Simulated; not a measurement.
**LaIr2Si2 (I4/mmm): from the first guess to the electronic structure**

Aim: bring LaIr2Si2 (I4/mmm) to zero pressure, then compute its bands, density of states and charges.

Method: DFT r²SCAN, scalar-relativistic, plane waves, PAW (the target; the first runs use scalar-relativistic PBE).

**The experiment to reproduce.**

“Superconductivity in the YIr2Si2 and LaIr2Si2 Polymorphs”, 2012, arxiv:1205.6667 reports, for a powder of LaIr2Si2 at 300 K: lattice constant a 4.1111 ± 0.0001 Å; lattice constant c 10.3001 ± 0.0003 Å.

How close the calculation comes is told below.

## Step 1: The starting structure

Symmetry: I4/mmm, No. 139, tetragonal system. The conventional cell has a = 4.094 Å, b = 4.094 Å, c = 10.248 Å, α = 90.00°, β = 90.00°, γ = 90.00°. La (site symmetry 4/mmm) is surrounded by 8 Si at 3.17 Å and 8 Ir at 3.28 Å. Si (site symmetry 4mm) is surrounded by 4 Ir at 2.40 Å and 1 Si at 2.60 Å and 4 La at 3.17 Å. Ir (site symmetry -4m2) is surrounded by 4 Si at 2.40 Å.

Coordinates:

```cif
data_structure
_symmetry_space_group_name_H-M 'I4/mmm'
_symmetry_Int_Tables_number 139
_cell_length_a 4.0940
_cell_length_b 4.0940
_cell_length_c 10.2480
_cell_angle_alpha 90.000
_cell_angle_beta 90.000
_cell_angle_gamma 90.000
_cell_volume 171.77
loop_
_atom_site_label
_atom_site_type_symbol
_atom_site_symmetry_multiplicity
_atom_site_Wyckoff_symbol
_atom_site_fract_x
_atom_site_fract_y
_atom_site_fract_z
_atom_site_occupancy
La1 La 2 a 0.00000 0.00000 0.00000 1
Si1 Si 4 e 0.00000 0.00000 0.37300 1
Ir1 Ir 4 d 0.00000 0.50000 0.25000 1
```

## Step 2: Relaxing cell and atoms (PBE, 8×8×8 mesh)

Input file input.yaml:

```yaml
crystal:
  lattice:
    - [-2.047, 2.047, 5.124]
    - [2.047, -2.047, 5.124]
    - [2.047, 2.047, -5.124]
  atoms:
    - { symbol: La, position: [0.0, 0.0, 0.0] }
    - { symbol: Si, position: [0.373, 0.373, 0.0] }
    - { symbol: Si, position: [0.627, 0.627, 0.0] }
    - { symbol: Ir, position: [0.75, 0.25, 0.5] }
    - { symbol: Ir, position: [0.25, 0.75, 0.5] }
basis:
  ecutwfc: 420
  ecutrho_ratio: 4
kpoints:
  mp_grid: { grid: [8, 8, 8] }
hamiltonian:
  xc: pbe
scf:
  occupations: { method: gaussian, width: 0.05 }
output:
  forces: true
  stress: true
  eigenvalues: true
relax:
  f_tol: 0.03
  max_steps: 60
  cell: { stress_tol: 0.3 }
```

Launch:

```
$ dft run input.yaml --threads 2 --pin off --max-ram 5120MiB --backend cpu --events-out ev --progress --plain --runs-dir out
```

Log:

```text
Warning: RAYON_NUM_THREADS=2 ignored (pool sized by the plan → 2); use --threads N
basis.fft_grid_basis auto: the FFT boxes are laid along the combinations [[1, 0, 1], [0, 1, 1], [0, 0, 1]] of the cell's own vectors, 4.094, 4.094 and 5.885 Å long. The dense box has 30×30×40 points. Along the cell's own vectors, as sized, it would have 40×40×40, 1.78 times as many. Of the 16 symmetry operations that the crystal satisfies within crystal.symmetry.tolerance (time reversal apart; of a slab, those that keep its plane) the dense box along the cell's own vectors carries 16, and the one as laid loses 12 of those. basis.fft_grid_basis: typed keeps the cell's own vectors: state it where this run's energies or levels are differenced outside the engine with another run's, or held beside a run that keeps those vectors.
Engine: dft, aarch64-unknown-linux-gnu
Pseudopotentials: kind: paw
Pseudopotential: La, paw, valence charge 11, recommended cutoff 420 eV (normal), La.paw
Pseudopotential: Si, paw, valence charge 4, recommended cutoff 420 eV (normal), Si.paw
Pseudopotential: Ir, paw, valence charge 17, recommended cutoff 420 eV (normal), Ir.paw
Functional definition: PBE
  parameter kappa = 0.804
  parameter beta = 0.06672455060314922
  exchange = pbe_x(kappa = kappa, mu = beta*pi^2/3)
  correlation = pbe_c(beta = beta)
Crystal: 5 atoms, lattice volume = 85.883 Å³
Basis set: ecut = 420 eV, 1677 PW (Γ), FFT grids on a1+a3, a2+a3, a3, exchange–correlation on 60×60×80 points (8 copies of the dense FFT grid, shifted against one another)
Bands: 32, of which v1, the nominal top of the filled ones, is band 27 counted from 1 (26 counted from 0)
Symmetry: 16 space group operations
Space group: I4/mmm (ITA 139), of the structure as read, at distance tolerance 4.4e-5 Å
k-points: 59 of 512
Non-local potential: La, projectors of the file, l = 0: 3, l = 1: 2, l = 2: 2, l = 3: 3
Non-local potential: Si, projectors of the file, l = 0: 2, l = 1: 2, l = 2: 2
Non-local potential: Ir, projectors of the file, l = 0: 3, l = 1: 2, l = 2: 2, l = 3: 1
PAW form: soft (Blöchl's): semilocal exchange-correlation on the pseudo side does not see the compensation charge
PAW one-centre angular grid: La, 590 points (default); XC on 64 Gauss nodes
PAW one-centre angular grid: Si, 110 points (default); XC on 64 Gauss nodes
PAW one-centre angular grid: Ir, 590 points (default); XC on 64 Gauss nodes
Initial density: superposition of atomic densities (neutral atoms: chi_scale 0, normalization atom), corrected by the library's trained network
Initial wavefunctions: pseudopotential atomic-orbital guess
Functional: x = pbe(κ = 0.804, μ = 0.2195149727645171), c = pbe(β = 0.06672455060314922)
SCF iter   1: F=—  HF=-31397.454349 eV  |F-HF|=—  |Δ(HF+E_count)|=         —  Δρ=2.49e-3  dr2=4.55e-3  ethr=1.77e-3  ⟨swp⟩=6.0  Hψ=7367  notcnv=0
preconditioner: auto → Kerker (q_TF=auto, 2.517 Å⁻¹)  [metal: Δε(μ)=0.044 eV  Ē_g=8.073 eV  σ=0.050 eV  W_gap=0.45  n_scr=32 (ndim 8)  ℏωp=23.7 eV  f_vac=0.000  D(μ)=1.83/eV (n_scr^D=10)]
SCF iter   2: F=—  HF=-31397.454313 eV  |F-HF|=—  |Δ(HF+E_count)|=   3.62e-5  Δρ=1.31e-3  dr2=1.22e-3  ethr=8.58e-6  ⟨swp⟩=2.8  Hψ=4060  notcnv=0
SCF iter   3: F=—  HF=-31397.454404 eV  |F-HF|=—  |Δ(HF+E_count)|=   9.08e-5  Δρ=3.96e-4  dr2=1.91e-4  ethr=2.29e-6  ⟨swp⟩=2.3  Hψ=2800  notcnv=0
SCF iter   4: F=—  HF=-31397.454371 eV  |F-HF|=—  |Δ(HF+E_count)|=   3.22e-5  Δρ=9.82e-5  dr2=1.31e-5  ethr=3.61e-7  ⟨swp⟩=2.0  Hψ=2760  notcnv=0
SCF iter   5: F=—  HF=-31397.454372 eV  |F-HF|=—  |Δ(HF+E_count)|=   1.02e-6  Δρ=2.77e-5  dr2=1.48e-6  ethr=2.46e-8  ⟨swp⟩=2.0  Hψ=3121  notcnv=0
SCF iter   6: F=-31397.454372 eV  HF=-31397.454372 eV  |F-HF|=4.25e-8  |Δ(HF+E_count)|=   1.74e-7  Δρ=6.47e-6  dr2=5.90e-8  ethr=1.89e-10  ⟨swp⟩=8.8  Hψ=9220  notcnv=0
SCF 1 converged in 6 iterations: F = -31397.454372 eV  dr2 = 5.90e-8
relax step   1: F+E_penalty+E_count = -31397.45437225 eV  Δ(F+E_penalty+E_count) = +0.000e0 eV  max|allowed force component| = 2.551e-1 eV/Å  Δτ_max = 0.0000 Å  P = +6.310 GPa  Ω = 85.883 Å³  (6 SCF iters, dr2 threshold 1.00e-7 eV, accepted)
Crystal: 5 atoms, lattice volume = 90.901 Å³
Basis set: ecut = 420 eV, 1717 PW (Γ), FFT grids on a1+a3, a2+a3, a3, exchange–correlation on 60×60×80 points (8 copies of the dense FFT grid, shifted against one another)
Initial density: handed on by an earlier stage of this run
Initial wavefunctions: those handed on with the density
iter 1 solved again at ethr=2.43e-4 eV; its pass at ethr=3.10e-3 eV (dr2=1.29e-1 eV) is discarded
SCF iter   1: F=—  HF=-31397.508836 eV  |F-HF|=—  |Δ(HF+E_count)|=         —  Δρ=7.69e-3  dr2=1.32e-1  ethr=2.43e-4  ⟨swp⟩=1.6  Hψ=11379  notcnv=0
preconditioner: auto → Kerker (q_TF=auto, 2.494 Å⁻¹)  [metal: Δε(μ)=0.004 eV  Ē_g=7.883 eV  σ=0.050 eV  W_gap=0.05  n_scr=32 (ndim 8)  ℏωp=23.0 eV  f_vac=0.000  D(μ)=2.76/eV (n_scr^D=14)]
SCF iter   2: F=—  HF=-31397.490823 eV  |F-HF|=—  |Δ(HF+E_count)|=   1.80e-2  Δρ=3.27e-3  dr2=2.89e-2  ethr=2.43e-4  ⟨swp⟩=3.0  Hψ=2489  notcnv=0
SCF iter   3: F=—  HF=-31397.486481 eV  |F-HF|=—  |Δ(HF+E_count)|=   4.34e-3  Δρ=7.91e-4  dr2=1.34e-3  ethr=5.45e-5  ⟨swp⟩=2.0  Hψ=3199  notcnv=0
SCF iter   4: F=—  HF=-31397.486109 eV  |F-HF|=—  |Δ(HF+E_count)|=   3.73e-4  Δρ=2.56e-4  dr2=1.55e-4  ethr=2.53e-6  ⟨swp⟩=2.1  Hψ=3198  notcnv=0
SCF iter   5: F=—  HF=-31397.486076 eV  |F-HF|=—  |Δ(HF+E_count)|=   3.27e-5  Δρ=1.06e-4  dr2=1.56e-5  ethr=2.93e-7  ⟨swp⟩=2.0  Hψ=3098  notcnv=0
SCF iter   6: F=-31397.486073 eV  HF=-31397.486073 eV  |F-HF|=1.96e-7  |Δ(HF+E_count)|=   3.02e-6  Δρ=1.54e-5  dr2=3.49e-7  ethr=9.43e-10  ⟨swp⟩=7.1  Hψ=10400  notcnv=0
SCF 2 converged in 6 iterations: F = -31397.486073 eV  dr2 = 3.49e-7
relax step   2: F+E_penalty+E_count = -31397.48607286 eV  Δ(F+E_penalty+E_count) = -3.170e-2 eV  max|allowed force component| = 3.578e-2 eV/Å  Δτ_max = 0.0203 Å  P = -3.239 GPa  Ω = 90.901 Å³  energy of the carried Pulay correction = -1.253e-3 eV  (6 SCF iters, dr2 threshold 5.00e-7 eV, accepted)
Crystal: 5 atoms, lattice volume = 89.122 Å³
Basis set: ecut = 420 eV, 1701 PW (Γ), FFT grids on a1+a3, a2+a3, a3, exchange–correlation on 60×60×80 points (8 copies of the dense FFT grid, shifted against one another)
iter 1 solved again at ethr=2.95e-5 eV; its pass at ethr=3.10e-3 eV (dr2=1.57e-2 eV) is discarded
SCF iter   1: F=—  HF=-31397.512559 eV  |F-HF|=—  |Δ(HF+E_count)|=         —  Δρ=2.74e-3  dr2=1.46e-2  ethr=2.95e-5  ⟨swp⟩=1.8  Hψ=11177  notcnv=0
preconditioner: auto → Kerker (q_TF=auto, 2.502 Å⁻¹)  [metal: Δε(μ)=0.026 eV  Ē_g=7.877 eV  σ=0.050 eV  W_gap=0.28  n_scr=32 (ndim 8)  ℏωp=23.3 eV  f_vac=0.000  D(μ)=1.78/eV (n_scr^D=10)]
SCF iter   2: F=—  HF=-31397.510495 eV  |F-HF|=—  |Δ(HF+E_count)|=   2.06e-3  Δρ=1.18e-3  dr2=3.15e-3  ethr=2.75e-5  ⟨swp⟩=1.9  Hψ=2127  notcnv=0
SCF iter   3: F=—  HF=-31397.509989 eV  |F-HF|=—  |Δ(HF+E_count)|=   5.05e-4  Δρ=2.74e-4  dr2=1.55e-4  ethr=5.94e-6  ⟨swp⟩=2.0  Hψ=2671  notcnv=0
SCF iter   4: F=—  HF=-31397.509936 eV  |F-HF|=—  |Δ(HF+E_count)|=   5.38e-5  Δρ=7.30e-5  dr2=1.45e-5  ethr=2.93e-7  ⟨swp⟩=2.0  Hψ=3277  notcnv=0
SCF iter   5: F=—  HF=-31397.509933 eV  |F-HF|=—  |Δ(HF+E_count)|=   2.48e-6  Δρ=2.64e-5  dr2=8.99e-7  ethr=2.73e-8  ⟨swp⟩=2.0  Hψ=2819  notcnv=0
SCF iter   6: F=-31397.509933 eV  HF=-31397.509933 eV  |F-HF|=5.88e-9  |Δ(HF+E_count)|=   1.79e-7  Δρ=4.44e-6  dr2=2.40e-8  ethr=9.43e-10  ⟨swp⟩=7.1  Hψ=8696  notcnv=0
SCF 3 converged in 6 iterations: F = -31397.509933 eV  dr2 = 2.40e-8
relax step   3: F+E_penalty+E_count = -31397.50993294 eV  Δ(F+E_penalty+E_count) = -2.386e-2 eV  max|allowed force component| = 3.176e-2 eV/Å  Δτ_max = 0.0124 Å  P = -0.264 GPa  Ω = 89.122 Å³  energy of the carried Pulay correction = -8.167e-4 eV  (6 SCF iters, dr2 threshold 5.00e-7 eV, accepted)
Crystal: 5 atoms, lattice volume = 88.974 Å³
Basis set: ecut = 420 eV, 1693 PW (Γ), FFT grids on a1+a3, a2+a3, a3, exchange–correlation on 60×60×80 points (8 copies of the dense FFT grid, shifted against one another)
iter 1 solved again at ethr=2.05e-7 eV; its pass at ethr=3.10e-3 eV (dr2=1.09e-4 eV) is discarded
SCF iter   1: F=—  HF=-31397.510212 eV  |F-HF|=—  |Δ(HF+E_count)|=         —  Δρ=2.57e-4  dr2=1.33e-4  ethr=2.05e-7  ⟨swp⟩=2.2  Hψ=10523  notcnv=0
preconditioner: auto → Kerker (q_TF=auto, 2.503 Å⁻¹)  [metal: Δε(μ)=0.019 eV  Ē_g=7.904 eV  σ=0.050 eV  W_gap=0.21  n_scr=32 (ndim 8)  ℏωp=23.3 eV  f_vac=0.000  D(μ)=1.84/eV (n_scr^D=10)]
SCF iter   2: F=—  HF=-31397.510183 eV  |F-HF|=—  |Δ(HF+E_count)|=   2.89e-5  Δρ=1.09e-4  dr2=2.83e-5  ethr=2.05e-7  ⟨swp⟩=2.4  Hψ=2592  notcnv=0
SCF iter   3: F=—  HF=-31397.510178 eV  |F-HF|=—  |Δ(HF+E_count)|=   5.13e-6  Δρ=2.66e-5  dr2=2.13e-6  ethr=5.33e-8  ⟨swp⟩=2.1  Hψ=2704  notcnv=0
iter 4 did not close the SCF: its close was put off for the readings that it lacked (scf_convergence_deferred on its scf_iter line)
SCF iter   4: F=-31397.510177 eV  HF=-31397.510177 eV  |F-HF|=4.15e-8  |Δ(HF+E_count)|=   6.39e-7  Δρ=5.92e-6  dr2=6.31e-8  ethr=4.03e-9  ⟨swp⟩=2.0  Hψ=3241  notcnv=0
iter 5 did not close the SCF: its close was put off for the readings that it lacked (scf_convergence_deferred on its scf_iter line)
SCF iter   5: F=-31397.510177 eV  HF=-31397.510177 eV  |F-HF|=1.35e-9  |Δ(HF+E_count)|=   1.74e-8  Δρ=1.42e-6  dr2=2.49e-9  ethr=1.19e-10  ⟨swp⟩=2.2  Hψ=2887  notcnv=0
SCF iter   6: F=-31397.510177 eV  HF=-31397.510177 eV  |F-HF|=8.37e-11  |Δ(HF+E_count)|=  4.95e-10  Δρ=4.00e-7  dr2=1.91e-10  ethr=4.70e-12  ⟨swp⟩=2.4  Hψ=6032  notcnv=0
SCF 4 converged in 6 iterations: F = -31397.510177 eV  dr2 = 1.91e-10
relax step   4: F+E_penalty+E_count = -31397.51017693 eV  Δ(F+E_penalty+E_count) = -2.440e-4 eV  max|allowed force component| = 2.106e-3 eV/Å  Δτ_max = 0.0003 Å  P = +0.010 GPa  Ω = 88.974 Å³  energy of the carried Pulay correction = -7.801e-4 eV  (6 SCF iters, dr2 threshold 4.77e-7 eV, accepted)
Initial wavefunctions: pseudopotential atomic-orbital guess (no wavefunctions were taken with the density)
iter 1 solved again at ethr=2.61e-7 eV; its pass at ethr=3.10e-3 eV (dr2=1.38e-4 eV) is discarded
SCF iter   1: F=—  HF=-31397.510864 eV  |F-HF|=—  |Δ(HF+E_count)|=         —  Δρ=1.48e-4  dr2=8.85e-7  ethr=2.61e-7  ⟨swp⟩=3.8  Hψ=13110  notcnv=0
preconditioner: auto → Kerker (q_TF=auto, 2.503 Å⁻¹)  [metal: Δε(μ)=0.018 eV  Ē_g=7.906 eV  σ=0.050 eV  W_gap=0.20  n_scr=32 (ndim 8)  ℏωp=23.3 eV  f_vac=0.000  D(μ)=1.85/eV (n_scr^D=10)]
SCF iter   2: F=—  HF=-31397.510896 eV  |F-HF|=—  |Δ(HF+E_count)|=   3.14e-5  Δρ=7.51e-5  dr2=2.21e-7  ethr=1.67e-9  ⟨swp⟩=2.5  Hψ=2906  notcnv=0
iter 3 did not close the SCF: its close was put off for the readings that it lacked (scf_convergence_deferred on its scf_iter line)
SCF iter   3: F=-31397.510911 eV  HF=-31397.510911 eV  |F-HF|=7.23e-9  |Δ(HF+E_count)|=   1.57e-5  Δρ=2.04e-6  dr2=4.72e-10  ethr=4.17e-10  ⟨swp⟩=2.9  Hψ=3471  notcnv=0
iter 4 did not close the SCF: its close was put off for the readings that it lacked (scf_convergence_deferred on its scf_iter line)
SCF iter   4: F=-31397.510911 eV  HF=-31397.510911 eV  |F-HF|=1.46e-11  |Δ(HF+E_count)|=   7.20e-9  Δρ=3.32e-7  dr2=5.74e-11  ethr=1.00e-12  ⟨swp⟩=2.1  Hψ=3430  notcnv=0
iter 5 did not close the SCF: its close was put off for the readings that it lacked (scf_convergence_deferred on its scf_iter line)
SCF iter   5: F=-31397.510911 eV  HF=-31397.510911 eV  |F-HF|=7.28e-12  |Δ(HF+E_count)|=  1.82e-11  Δρ=4.54e-8  dr2=1.20e-12  ethr=1.00e-12  ⟨swp⟩=1.0  Hψ=1888  notcnv=0
iter 6 did not close the SCF: its close was put off for the readings that it lacked (scf_convergence_deferred on its scf_iter line)
SCF iter   6: F=-31397.510911 eV  HF=-31397.510911 eV  |F-HF|=0.00e0  |Δ(HF+E_count)|=  3.64e-12  Δρ=9.38e-9  dr2=9.93e-14  ethr=1.00e-12  ⟨swp⟩=1.0  Hψ=1888  notcnv=0
SCF iter   7: F=-31397.510911 eV  HF=-31397.510911 eV  |F-HF|=3.64e-12  |Δ(HF+E_count)|=  3.64e-12  Δρ=2.62e-9  dr2=1.03e-14  ethr=1.00e-12  ⟨swp⟩=2.9  Hψ=4601  notcnv=0
SCF 5 converged in 7 iterations: F = -31397.510911 eV  dr2 = 1.03e-14
relax step   5: F+E_penalty+E_count = -31397.51091126 eV  Δ(F+E_penalty+E_count) = -7.343e-4 eV  max|allowed force component| = 1.931e-3 eV/Å  Δτ_max = 0.0000 Å  P = +0.008 GPa  Ω = 88.974 Å³  stress off target by 9.84e-3 GPa  SCF on the basis re-selected at this cell (its energy is not comparable with the rows above)  (7 SCF iters)
basis re-selected at this cell: Δ(F+E_penalty+E_count) = -7.343e-4 eV, ΔP = -0.003 GPa vs the last step (what re-selecting the basis moved, of the pressure what is left beyond the Pulay correction that the steps carried, after the strain that the cell walked since its last selection, with what the two solves' SCF thresholds leave and, on support functions, any second-order correction that the steps lacked; it is no measure of the basis error at this ecutwfc). This SCF's stress stands 9.84e-3 GPa from its target on what of the cell is left free (relax.cell.stress_tol is 3.00e-1 GPa) and its largest allowed force component is 1.93e-3 eV/Å (relax.f_tol is 3.00e-2 eV/Å): within both
SCF converged after 7 iterations
Free energy (F): -31397.510911 eV
Harris-Foulkes:  -31397.510911 eV  (|F-HF|=3.64e-12)
Internal energy: -31397.508593 eV  (E = F + TS)
E sigma→0 (E₀):  -31397.509752 eV
Entropy (-TS):   -0.002318 eV (-0.464 meV/atom)
Fermi energy:    16.058006 eV
--- Per-component energies (eV) ---
  E_band       = -392.639446
  E_kinetic    = 1526.294045
  E_local      = -4353.117112  (includes V_loc(G=0)·N_el)
  E_nonlocal   = 290.394358
  E_hartree    = 1761.751513
  E_xc         = -789.775986
  E_vxc        = -846.783564  (∫ρ·V_xc dr)
  E_paw        = -24889.055771  (= ΣΔE_a)
  E_vpaw       = -532.930333  (= ΣTr[D̂ρ^β])
  E_aug_tail   = 0.000131  (compensation charges beyond the density's cutoff)
  E_ewald      = -4943.999772
  E_smearing   = -0.002318  (= −TS)
  E_closure    = -0.000000  (closes the sum)
  Σ components = -31397.510911   (vs F -31397.510911, Δ=0.00e0)
--- Forces (eV/Å), atoms counted from 1 ---
  atom   1  La    -0.00000000     0.00000000     0.00000000
  atom   2  Si     0.00000000     0.00000000     0.00193066
  atom   3  Si    -0.00000000     0.00000000    -0.00193066
  atom   4  Ir     0.00000000    -0.00000000     0.00000000
  atom   5  Ir     0.00000000     0.00000000     0.00000000
  max |Σ_I F_I| component: 1.73e-17 eV/Å
--- Stress (GPa, compression-positive) ---
        0.006434       0.000000       0.000000
        0.000000       0.006434      -0.000000
        0.000000       0.000000       0.009842
  P = ⅓ Tr σ = 0.0076 GPa (0.076 kbar)
--- Band table (eV; the first three rows and the last of 59) ---
  k-point 0: bands = ["-76.3132", "-76.2977", "-33.3724", "-33.3724", "-33.1954", "-33.1954", "-33.1022", "-33.0633", "-16.1690", "-0.0524", "0.1118", "0.1118", "4.8120", "7.5692", "9.4034", "10.8003", "11.1217", "11.1217", "13.0305", "13.2224", "13.2224", "13.5138", "14.0506", "14.8449", "14.8607", "14.8607", "15.3457", "16.5083", "17.5376", "17.5376", "18.4669", "18.4948"]
  k-point 1: bands = ["-76.3120", "-76.2988", "-33.3757", "-33.3443", "-33.2249", "-33.1929", "-33.0992", "-33.0660", "-16.1616", "-0.0383", "0.0170", "0.0623", "5.1804", "7.6709", "9.6795", "10.6581", "11.2140", "11.3441", "12.2982", "12.3679", "13.6074", "13.8813", "13.9997", "14.3651", "14.4853", "14.8827", "15.4145", "16.7494", "16.7607", "17.8201", "18.4939", "18.5528"]
  k-point 2: bands = ["-76.3093", "-76.3016", "-33.3836", "-33.2957", "-33.2760", "-33.1869", "-33.0921", "-33.0727", "-16.1437", "-0.1473", "-0.0546", "-0.0063", "6.0147", "7.8953", "9.5582", "10.8462", "11.0007", "11.7457", "11.8953", "11.9204", "13.2298", "13.5653", "13.8565", "13.9935", "14.0806", "14.8780", "15.5822", "16.4287", "16.9540", "18.2552", "18.4776", "18.5971"]
  k-point 58: bands = ["-76.3132", "-76.2977", "-33.3725", "-33.3725", "-33.1954", "-33.1954", "-33.1024", "-33.0632", "-16.1650", "-0.2204", "0.1253", "0.1253", "5.9586", "6.4029", "9.8869", "10.8238", "10.8255", "10.8255", "11.8402", "12.5422", "12.9687", "12.9687", "14.9069", "15.7348", "15.7348", "15.7488", "16.5081", "17.5904", "18.0503", "18.1807", "18.2708", "18.2708"]
--- Relaxed structure (4 steps of the walk, 4 accepted, 1 SCFs on fresh bases) ---
  F+E_penalty+E_count = -31397.51091126 eV   max|allowed force component| = 1.931e-3 eV/Å   (the final SCF, on the basis selected at the relaxed cell)
  cell:  # Å, volume = 88.9735 Å³
    - [-2.0688716940932754, 2.0688716940932754, 5.196773111960048]
    - [2.0688716940932754, -2.0688716940932754, 5.196773111960048]
    - [2.0688716940932754, 2.0688716940932754, -5.196773111960048]
  atoms:
    - { symbol: La, position: [-1.3647743974495544e-19, -1.364774397449554e-19, -4.3536589599893126e-34] }
    - { symbol: Si, position: [0.37219846133814977, 0.37219846133814977, 5.534036417535628e-34] }
    - { symbol: Si, position: [0.6278015386618502, 0.6278015386618502, 5.739104897197623e-34] }
    - { symbol: Ir, position: [0.7499999999999999, 0.25000000000000006, 0.49999999999999994] }
    - { symbol: Ir, position: [0.25000000000000006, 0.7499999999999999, 0.49999999999999994] }
```

It took 28 s on 2 threads of Arm Neoverse V2, shared host; peak memory 0.47 GiB.

Relaxation path:

```
step  energy from step 1 (meV/atom)  largest force component (eV/Å)  pressure (GPa)  volume (Å³/atom)
   1                            0.0                           0.255            6.31            17.177
   2                           -6.3                           0.036           -3.24            18.180
   3                          -11.1                           0.032           -0.26            17.824
   4                          -11.2                           0.002            0.01            17.795
   5                          -11.3                           0.002            0.01            17.795
```

Step 1 is the start. Step 5 repeats the geometry before it on a plane-wave basis chosen anew for the final cell, which shifts the energy by -0.1 meV/atom. The run keeps the 16 symmetry operations that it found, so it can't reach a distortion that breaks them.

This gives: volume 17.795 Å³/atom, pressure 0.01 GPa, no gap.

[end of part 1 of 3]
